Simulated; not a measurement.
# ZrWO4: what a guessed cell relaxes into, part 3 of 3

The task: take a trial cell of ZrWO4 to zero force and stress.

DFT PBE, scalar-relativistic, plane waves, PAW. Earlier steps stand in the parts before.

## 6. Changed: ecutwfc 300 eV, mp_grid.grid [8, 8, 8], chi_scale 0.1

input.yaml

```yaml
crystal:
  lattice:
    - [0.0, 3.1727788673, 3.1727788673]
    - [3.1727788673, 0.0, 3.1727788673]
    - [3.1727788673, 3.1727788673, 0.0]
  atoms:
    - { symbol: Zr, position: [0.0, 0.0, 0.0] }
    - { symbol: W, position: [0.75, 0.75, 0.75], spin: 0.3 }
    - { symbol: O, position: [0.3753106195, 0.3753106195, 0.3753106195], spin: 0.67 }
    - { symbol: O, position: [0.8740681415, 0.3753106195, 0.3753106195], spin: 0.67 }
    - { symbol: O, position: [0.3753106195, 0.3753106195, 0.8740681415], spin: 0.67 }
    - { symbol: O, position: [0.3753106195, 0.8740681415, 0.3753106195], spin: 0.67 }
basis:
  ecutwfc: "300 eV"
kpoints:
  mp_grid: { grid: [8, 8, 8] }
hamiltonian:
  xc: pbe
scf:
  occupations: { method: gaussian, width: 0.1 }
  initial_density: { chi_scale: 0.1 }
output:
  forces: true
  eigenvalues: true
  stress: true
magnetization:
  spin_polarized: true
```

Started as:

```console
$ dft run input.yaml --threads 1 --pin off --max-ram 2560MiB --backend cpu --events-out ev --progress --plain --runs-dir out
```

Output:

```text
Warning: basis.ecutwfc = 300 eV is below the records' recommended 420 eV, and the density's cutoff is lower with it unless basis.ecutrho_ratio is high enough to keep the records' density cutoff: compare with a run at a higher cutoff
Warning: RAYON_NUM_THREADS=1 ignored (pool sized by the plan → 1); use --threads N
Engine: dft, x86_64-unknown-linux-gnu
Pseudopotentials: kind: paw
Pseudopotential: Zr, paw, valence charge 12, recommended cutoff 420 eV (normal), Zr.paw
Pseudopotential: W, paw, valence charge 14, recommended cutoff 420 eV (normal), W.paw
Pseudopotential: O, paw, valence charge 6, recommended cutoff 420 eV (normal), O.paw
Functional definition: PBE
  parameter kappa = 0.804
  parameter beta = 0.06672455060314922
  exchange = pbe_x(kappa = kappa, mu = beta*pi^2/3)
  correlation = pbe_c(beta = beta)
Crystal: 6 atoms, lattice volume = 63.878 Å³
Basis set: ecut = 300 eV, 749 PW (Γ), exchange–correlation on 54×54×54 points (8 copies of the dense FFT grid, shifted against one another)
Bands: 33, of which v1, the nominal top of the filled ones, is band 25 counted from 1 (24 counted from 0)
Symmetry: 24 space group operations
Space group: F-43m (ITA 216), of the structure as read, at distance tolerance 4.0e-5 Å
Magnetic group: BNS 216.74 (UNI 1576), of the structure as read, at distance tolerance 4.0e-5 Å
k-points: 29 of 512 (time reversal used)
Non-local potential: Zr, projectors of the file, l = 0: 3, l = 1: 2, l = 2: 2, l = 3: 2
Non-local potential: W, projectors of the file, l = 0: 3, l = 1: 2, l = 2: 2, l = 3: 1
Non-local potential: O, projectors of the file, l = 0: 2, l = 1: 2, l = 2: 1
PAW form: soft (Blöchl's): semilocal exchange-correlation on the pseudo side does not see the compensation charge
PAW one-centre angular grid: Zr, 590 points (default); XC on 64 Gauss nodes
PAW one-centre angular grid: W, 590 points (default); XC on 64 Gauss nodes
PAW one-centre angular grid: O, 110 points (default); XC on 64 Gauss nodes
Initial density: superposition of atomic densities (chi_scale 0.1, normalization cell, long waves kept (reshape's long-wave potential 0.00 eV rms))
Starting moments: Σ|m| = 2.98 μB on 5 of 6 sites
Initial wavefunctions: pseudopotential atomic-orbital guess
Functional: x = pbe(κ = 0.804, μ = 0.2195149727645171), c = pbe(β = 0.06672455060314922)
SCF iter   1: F=—  HF=-16830.319957 eV  |F-HF|=—  |Δ(HF+E_count)|=         —  Δρ=1.30e-1 (↑1.30e-1 ↓7.74e-2)  dr2=4.33e1  dr2_m=8.06e-1  M=0.608 μB ∫|m|=0.745 μB  β_m=0.30  ethr=3.10e-3  ⟨swp⟩=5.4  Hψ=7729  notcnv=0
Mixer restart at iter 1: flushing history
preconditioner: auto → Kerker (q_TF=auto, 2.619 Å⁻¹)  [metal: Δε(μ)=0.021 eV  Ē_g=7.906 eV  σ=0.100 eV  W_gap=0.12  n_scr=14 (ndim 8)  ℏωp=27.1 eV  f_vac=0.000  D(μ)=4.95/eV (n_scr^D=58)]
spin=Collinear: Kerker preconditioning applied to the charge; magnetization (m = ρ↑ − ρ↓) channel mixes plain (no charge-response kernel on spin).
SCF iter   2: F=—  HF=-16823.154509 eV  |F-HF|=—  |Δ(HF+E_count)|=    7.17e0  Δρ=6.90e-2 (↑6.90e-2 ↓3.74e-2)  dr2=1.11e1  dr2_m=5.01e-1  M=0.559 μB ∫|m|=0.634 μB  β_m=0.43  ethr=3.10e-3  ⟨swp⟩=2.5  Hψ=3749  notcnv=0  defer=132
SCF iter   3: F=—  HF=-16820.783027 eV  |F-HF|=—  |Δ(HF+E_count)|=    2.37e0  Δρ=2.92e-2 (↑2.92e-2 ↓1.81e-2)  dr2=6.16e-1  dr2_m=1.44e-1  M=1.376 μB ∫|m|=1.401 μB  β_m=0.56  ethr=3.10e-3  ⟨swp⟩=2.6  Hψ=3588  notcnv=0  defer=134
SCF iter   4: F=—  HF=-16822.527583 eV  |F-HF|=—  |Δ(HF+E_count)|=    1.74e0  Δρ=3.82e-2 (↑3.82e-2 ↓1.33e-2)  dr2=4.12e-1  dr2_m=3.52e-1  M=2.268 μB ∫|m|=2.280 μB  β_m=0.78  ethr=1.23e-3  ⟨swp⟩=2.4  Hψ=3510  notcnv=0  defer=127
SCF iter   5: F=—  HF=-16823.290767 eV  |F-HF|=—  |Δ(HF+E_count)|=   7.63e-1  Δρ=9.78e-3 (↑9.78e-3 ↓5.06e-3)  dr2=3.49e-2  dr2_m=2.73e-2  M=2.739 μB ∫|m|=2.760 μB  β_m=0.85  ethr=8.24e-4  ⟨swp⟩=2.7  Hψ=3382  notcnv=0  defer=122
SCF iter   6: F=—  HF=-16823.310640 eV  |F-HF|=—  |Δ(HF+E_count)|=   1.99e-2  Δρ=1.61e-3 (↑1.15e-3 ↓1.61e-3)  dr2=3.80e-3  dr2_m=1.17e-4  M=2.819 μB ∫|m|=2.850 μB  β_m=0.92  ethr=6.99e-5  ⟨swp⟩=2.3  Hψ=3399  notcnv=0  defer=119
SCF iter   7: F=—  HF=-16823.314059 eV  |F-HF|=—  |Δ(HF+E_count)|=   3.42e-3  Δρ=8.20e-4 (↑8.20e-4 ↓6.62e-4)  dr2=1.86e-3  dr2_m=6.89e-5  M=2.820 μB ∫|m|=2.854 μB  β_m=0.96  ethr=7.59e-6  ⟨swp⟩=2.3  Hψ=3176  notcnv=0  defer=119
SCF iter   8: F=—  HF=-16823.314363 eV  |F-HF|=—  |Δ(HF+E_count)|=   3.04e-4  Δρ=4.88e-4 (↑4.88e-4 ↓2.39e-4)  dr2=2.46e-4  dr2_m=5.46e-5  M=2.817 μB ∫|m|=2.852 μB  β_m=0.98  ethr=3.71e-6  ⟨swp⟩=2.0  Hψ=2618  notcnv=0  defer=119
SCF iter   9: F=—  HF=-16823.314345 eV  |F-HF|=—  |Δ(HF+E_count)|=   1.80e-5  Δρ=1.19e-4 (↑1.19e-4 ↓6.72e-5)  dr2=2.08e-5  dr2_m=3.17e-6  M=2.815 μB ∫|m|=2.850 μB  β_m=0.99  ethr=4.91e-7  ⟨swp⟩=2.1  Hψ=2396  notcnv=0  defer=119
SCF iter  10: F=—  HF=-16823.314347 eV  |F-HF|=—  |Δ(HF+E_count)|=   1.58e-6  Δρ=4.73e-5 (↑4.73e-5 ↓2.04e-5)  dr2=9.07e-7  dr2_m=5.50e-7  M=2.814 μB ∫|m|=2.850 μB  β_m=0.99  ethr=4.16e-8  ⟨swp⟩=2.1  Hψ=3100  notcnv=0  defer=119
SCF iter  11: F=—  HF=-16823.314347 eV  |F-HF|=—  |Δ(HF+E_count)|=   1.60e-8  Δρ=4.69e-6 (↑3.00e-6 ↓4.69e-6)  dr2=3.26e-8  dr2_m=1.51e-9  M=2.815 μB ∫|m|=2.850 μB  β_m=1.00  ethr=1.81e-9  ⟨swp⟩=2.2  Hψ=2842  notcnv=0  defer=119
SCF iter  12: F=-16823.314347 eV  HF=-16823.314347 eV  |F-HF|=3.71e-10  |Δ(HF+E_count)|=   7.78e-9  Δρ=9.25e-7 (↑9.25e-7 ↓8.27e-7)  dr2=1.14e-9  dr2_m=1.76e-10  M=2.815 μB ∫|m|=2.850 μB  ethr=6.52e-11  ⟨swp⟩=6.6  Hψ=6615  notcnv=0
SCF 1 converged in 12 iterations: F = -16823.314347 eV  dr2 = 1.14e-9
SCF converged after 12 iterations
Magnetization: 2.8145 μB (26.4073 up, 23.5927 down)
Absolute magnetization: 2.8503 μB (∫|ρ↑−ρ↓|, with the PAW one-centre terms)
Spin contamination: 0.0247 ħ² per cell (⟨S²⟩ above its minimum at these occupations)
Per-site moments (μB) at R_I (Å): [(0.028702309050382853, 1.085421852948011), (0.24063032035986268, 1.0849315598636629), (0.606279309272671, 0.9231413687751815), (0.6062793092726714, 0.9231413687751815), (0.6062793092726708, 0.9231413687751815), (0.606279309272671, 0.9231413687751815)]
Free energy (F): -16823.314347 eV
Harris-Foulkes:  -16823.314347 eV  (|F-HF|=3.71e-10)
Internal energy: -16823.292283 eV  (E = F + TS)
E sigma→0 (E₀):  -16823.303315 eV
Entropy (-TS):   -0.022064 eV (-3.677 meV/atom)
Fermi energy:    14.256669 eV
--- Per-component energies (eV) ---
  E_band       = -157.174507
  E_kinetic    = 1481.550876
  E_local      = -2075.599604  (includes V_loc(G=0)·N_el)
  E_nonlocal   = 265.582290
  E_hartree    = 656.987489
  E_xc         = -721.236905
  E_vxc        = -803.065604  (∫ρ·V_xc dr)
  E_paw        = -12140.861642  (= ΣΔE_a)
  E_vpaw       = -339.651580  (= ΣTr[D̂ρ^β])
  E_aug_tail   = 0.034318  (compensation charges beyond the density's cutoff)
  E_ewald      = -4289.749104
  E_smearing   = -0.022064  (= −TS)
  E_closure    = 0.000000  (closes the sum)
  Σ components = -16823.314347   (vs F -16823.314347, Δ=0.00e0)
--- Forces (eV/Å), atoms counted from 1 ---
  atom   1  Zr     0.00000000    -0.00000000     0.00000000
  atom   2  W     -0.00000000     0.00000000     0.00000000
  atom   3  O     -0.00157535    -0.00157535    -0.00157535
  atom   4  O     -0.00157535     0.00157535     0.00157535
  atom   5  O      0.00157535     0.00157535    -0.00157535
  atom   6  O      0.00157535    -0.00157535     0.00157535
  max |Σ_I F_I| component: 3.25e-17 eV/Å
--- Stress (GPa, compression-positive) ---
       -1.040513      -0.000000       0.000000
       -0.000000      -1.040513      -0.000000
        0.000000      -0.000000      -1.040513
  P = ⅓ Tr σ = -1.0405 GPa (-10.405 kbar)
--- Band table (eV; the first three rows and the last of 58) ---
  k-point 0 ↑: bands = ["-60.4224", "-34.7909", "-24.6639", "-24.6639", "-24.6639", "-12.8547", "-12.8547", "-12.8547", "-6.5388", "-3.1524", "-3.1524", "-3.1524", "6.6518", "7.9113", "7.9113", "7.9113", "7.9434", "7.9434", "13.3941", "13.3941", "13.3941", "13.4479", "13.4479", "13.4479", "13.6759", "14.1875", "14.1875", "14.1875", "16.1891", "16.1891", "18.5241", "18.5241", "18.5241"]
  k-point 1 ↑: bands = ["-60.4224", "-34.7912", "-24.6638", "-24.6636", "-24.6636", "-12.8672", "-12.8538", "-12.8538", "-6.4359", "-3.2888", "-3.1649", "-3.1649", "6.8363", "7.8168", "7.9873", "7.9873", "8.1115", "8.1115", "12.7129", "12.7129", "13.3336", "13.4000", "13.6912", "13.9006", "13.9006", "14.1620", "14.1620", "14.5175", "16.1056", "16.1056", "18.0677", "18.4750", "18.4750"]
  k-point 2 ↑: bands = ["-60.4224", "-34.7924", "-24.6655", "-24.6655", "-24.6638", "-12.8959", "-12.8525", "-12.8525", "-6.1583", "-3.6483", "-3.1944", "-3.1944", "7.1066", "7.9679", "8.1629", "8.1629", "8.5887", "8.5887", "11.8591", "11.8591", "12.7558", "13.4053", "13.4389", "13.9846", "13.9846", "14.2355", "14.2355", "15.3428", "15.8421", "15.8421", "17.6792", "18.3270", "18.3270"]
  k-point 28 ↓: bands = ["-60.2937", "-34.7754", "-24.5031", "-24.4993", "-24.4807", "-12.8751", "-12.8661", "-12.8333", "-4.0656", "-3.9541", "-2.2101", "-2.1725", "8.4275", "8.9592", "9.5960", "9.7728", "10.4776", "10.5123", "11.5009", "11.6970", "12.4578", "12.6289", "13.7634", "13.9380", "14.6279", "15.0070", "15.1268", "15.1592", "15.3563", "16.4796", "16.5840", "17.8266", "19.3108"]
```

It took 6.4 s on 1 thread of Intel Xeon 6975P-C (Granite Rapids), shared host; peak memory 0.42 GiB.

```csv
run,ending,energy change,pressure (GPa),gap (eV),abs. moment (μB),force (eV/Å),cycles,time
step 5,converged,0,0.0,0.00,3.00,0.00,-,59 s
variant,converged,+292.3 meV/atom,-1.0,0.00,2.85,0.00,12,6.4 s
```

More than one kind of setting changed, and this run alone doesn't tell their shares apart. The log warns that the cutoff is under what these potentials recommend, so the shift holds truncation error. The variant is not converged in its settings.

## 7. Summary of results

What follows sums up all 3 parts. Changes of volume or cell count from the first structure of part 1.

| quantity | value |
| --- | --- |
| symmetry at the end (tolerance 0.05 Å) | space group F-43m (No. 216) |
| conventional cell | a = 6.346 Å, b = 6.346 Å, c = 6.346 Å, α = 90.00°, β = 90.00°, γ = 90.00° |
| volume | 10.65 Å³/atom |
| energy over the elements (uncorrected; H, N, O, F and Cl as molecules) | +0.58 eV/atom |
| gap on the mesh | none (metal) |
| total moment | 2.97 μB/cell |

What this shows: The space group F-43m (No. 216) is kept, and the volume per atom shrinks by 9.0 % from the first guess. With a positive formation energy it can't be a ground state. No finished test with a distortion of lower symmetry is shown, so the end may be a saddle point. Spin-orbit coupling is left out for W. Other magnetic orders were not searched.
